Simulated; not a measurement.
**In²⁺ in [Kr] 4d10 5s1: an all-electron calculation**

What are the levels of the indium ion In2+, how large are its shells, and how does its energy divide?

Method: scalar-relativistic Kohn-Sham, BLYP, spin-polarised, spherical densities, finite nucleus; open shells are filled with parallel spins first. Code: a radial shooting solver on a logarithmic mesh, Libxc functionals.

**What was measured.**

NIST reports: ionisation energy of In²⁺ 28.0441 eV.

The runs below are set against these values where they give the same quantity.

**1. Starting point**

- element: indium (Z = 49)
- charge: +2
- electrons: 47
- configuration: [Kr] 4d10 5s1
- nuclear rms radius: 4.6156 fm

Outer shells as boxes (Hund's rule):

In²⁺
```
[Kr] core
4d [↑↓][↑↓][↑↓][↑↓][↑↓]
5s [↑ ]
```

In the logs a row gives level, spin channel, occupation and eigenvalue; Etot, Ekin, Encl (electron-nucleus), Eh (Hartree) and Exc are energies, all in hartree; err is the last residual, it the number of iterations.

**2. Self-consistent calculation**

Input:

```text
Z 49
configuration [Kr] 4d10 5s1 5p0 6s0 4f0 5d0
relativity scalar-relativistic
functional b88,lyp
spin polarised
nucleus finite rms 4.6156 fm
c 137.035999084
```

Log:

```text
1s      1   1.0000       -1020.72663236
2s      1   1.0000        -153.39568661
2p      1   3.0000        -137.76705199
3s      1   1.0000         -29.63301443
3p      1   3.0000         -24.51521758
3d      1   5.0000         -16.56392514
4s      1   1.0000          -5.05442512
4p      1   3.0000          -3.52856047
4d      1   5.0000          -1.33980649
5s      1   1.0000          -0.88918612
5p      1   0.0000          -0.61345513
6s      1   0.0000          -0.31594501
4f      1   0.0000          -0.16038113
5d      1   0.0000          -0.30006170
1s      2   1.0000       -1020.72527068
2s      2   1.0000        -153.39515710
2p      2   3.0000        -137.76642048
3s      2   1.0000         -29.63181058
3p      2   3.0000         -24.51399651
3d      2   5.0000         -16.56287395
4s      2   1.0000          -5.05206528
4p      2   3.0000          -3.52543531
4d      2   5.0000          -1.33118867
5s      2   0.0000          -0.86010062
5p      2   0.0000          -0.58851452
6s      2   0.0000          -0.30786516
4f      2   0.0000          -0.15389788
5d      2   0.0000          -0.28886570
Etot -5881.208389527892
Ekin 6129.998547440986
Encl -14188.507779835687
Eh 2336.9653667635466
Exc -159.6645238967376
err 2.232378839225439e-09
it 19
```

**3. Shells**

Sizes of the orbitals, from the radial functions (bohr):

| level | occupation | energy (eV) | <r> | outermost maximum (interpolated) | 90 % within | nodes |
| --- | --- | --- | --- | --- | --- | --- |
| 1s up | 1 | -27775 | 0.02971 | 0.0192 | 0.0534 | 0 |
| 1s down | 1 | -27775 | 0.02971 | 0.0192 | 0.0534 | 0 |
| 2s up | 1 | -4174.1 | 0.1285 | 0.109 | 0.199 | 1 |
| 2s down | 1 | -4174.1 | 0.1285 | 0.109 | 0.199 | 1 |
| 2p up | 3 | -3748.8 | 0.1122 | 0.0869 | 0.183 | 0 |
| 2p down | 3 | -3748.8 | 0.1122 | 0.0869 | 0.183 | 0 |
| 3s up | 1 | -806.36 | 0.3487 | 0.316 | 0.513 | 2 |
| 3s down | 1 | -806.32 | 0.3487 | 0.316 | 0.513 | 2 |
| 3p up | 3 | -667.09 | 0.3472 | 0.309 | 0.522 | 1 |
| 3p down | 3 | -667.06 | 0.3472 | 0.309 | 0.522 | 1 |
| 3d up | 5 | -450.73 | 0.3244 | 0.258 | 0.512 | 0 |
| 3d down | 5 | -450.70 | 0.3244 | 0.258 | 0.512 | 0 |
| 4s up | 1 | -137.54 | 0.8477 | 0.769 | 1.23 | 3 |
| 4s down | 1 | -137.47 | 0.8474 | 0.769 | 1.23 | 3 |
| 4p up | 3 | -96.017 | 0.9215 | 0.815 | 1.36 | 2 |
| 4p down | 3 | -95.932 | 0.9206 | 0.816 | 1.36 | 2 |
| 4d up | 5 | -36.458 | 1.171 | 0.930 | 1.84 | 1 |
| 4d down | 5 | -36.223 | 1.164 | 0.929 | 1.82 | 1 |
| 5s up | 1 | -24.196 | 2.336 | 2.05 | 3.39 | 4 |
| 5s down | 0 | -23.405 | 2.350 | 2.05 | 3.43 | 4 |
| 5p up | 0 | -16.693 | 2.814 | 2.45 | 4.12 | 3 |
| 5p down | 0 | -16.014 | 2.859 | 2.47 | 4.20 | 3 |

The radial density on a logarithmic grid:

| r (bohr) | 4πr²ρ (e/bohr) |
| --- | --- |
| 0.00137 | 2.519 |
| 0.00211 | 5.248 |
| 0.00325 | 10.51 |
| 0.00500 | 19.83 |
| 0.00770 | 34.11 |
| 0.0120 | 51.31 |
| 0.0184 | 62.42 |
| 0.0284 | 59.64 |
| 0.0437 | 54.65 |
| 0.0673 | 70.38 |
| 0.104 | 78.57 |
| 0.160 | 56.55 |
| 0.246 | 64.11 |
| 0.379 | 46.18 |
| 0.584 | 19.13 |
| 0.899 | 21.25 |
| 1.40 | 8.584 |
| 2.15 | 1.798 |
| 3.31 | 0.2466 |
| 5.10 | 0.008521 |

Radial Coulomb (F) and exchange (G) integrals, eV:

| integral | shells | value |
| --- | --- | --- |
| F0 | 5s, 5s | 10.492 |
| F0 | 5s, 4d | 12.748 |
| G2 | 5s, 4d | 1.954 |
| F0 | 5s, 4p | 13.140 |
| G1 | 5s, 4p | 0.860 |
| F0 | 5s, 4s | 13.248 |
| G0 | 5s, 4s | 0.572 |
| F0 | 5s, 5p | 9.451 |
| G1 | 5s, 5p | 6.211 |
| F0 | 4d, 4d | 21.089 |

X-ray form factor f at sin θ/λ (1/Å): 0.05: 46.42, 0.15: 42.44, 0.25: 36.88, 0.4: 29.27, 0.6: 22.56, 1: 16.03, 1.5: 10.50.

**4. Results**

```
                        quantity                   value
                    total energy     -5881.20839 hartree
exchange-correlation share of it                  2.71 %
                            −T/E                  1.0423
          highest occupied level       5s up, -24.196 eV
    most extended occupied level  5s up, <r> = 2.34 bohr
 radius at density 0.001 e/bohr³               3.56 bohr
    maxima of the radial density                       4
         ionisation energy, NIST        28.044 (exp.) eV
```

What this shows: The radial density shows 4 maxima for 5 occupied principal shells; where shells overlap, one shows as a shoulder or not at all. −T/E is 1.042: with relativity the kinetic term as defined here no longer equals −E. Minus the highest eigenvalue, 24.196 eV, is 86 % of the tabulated ionisation energy (28.044 eV); the potential of a semilocal functional falls off too fast, so its top eigenvalue is too shallow. 

Time and hardware: the run behind this needed 0.36 s of wall time on one thread (processor not recorded).
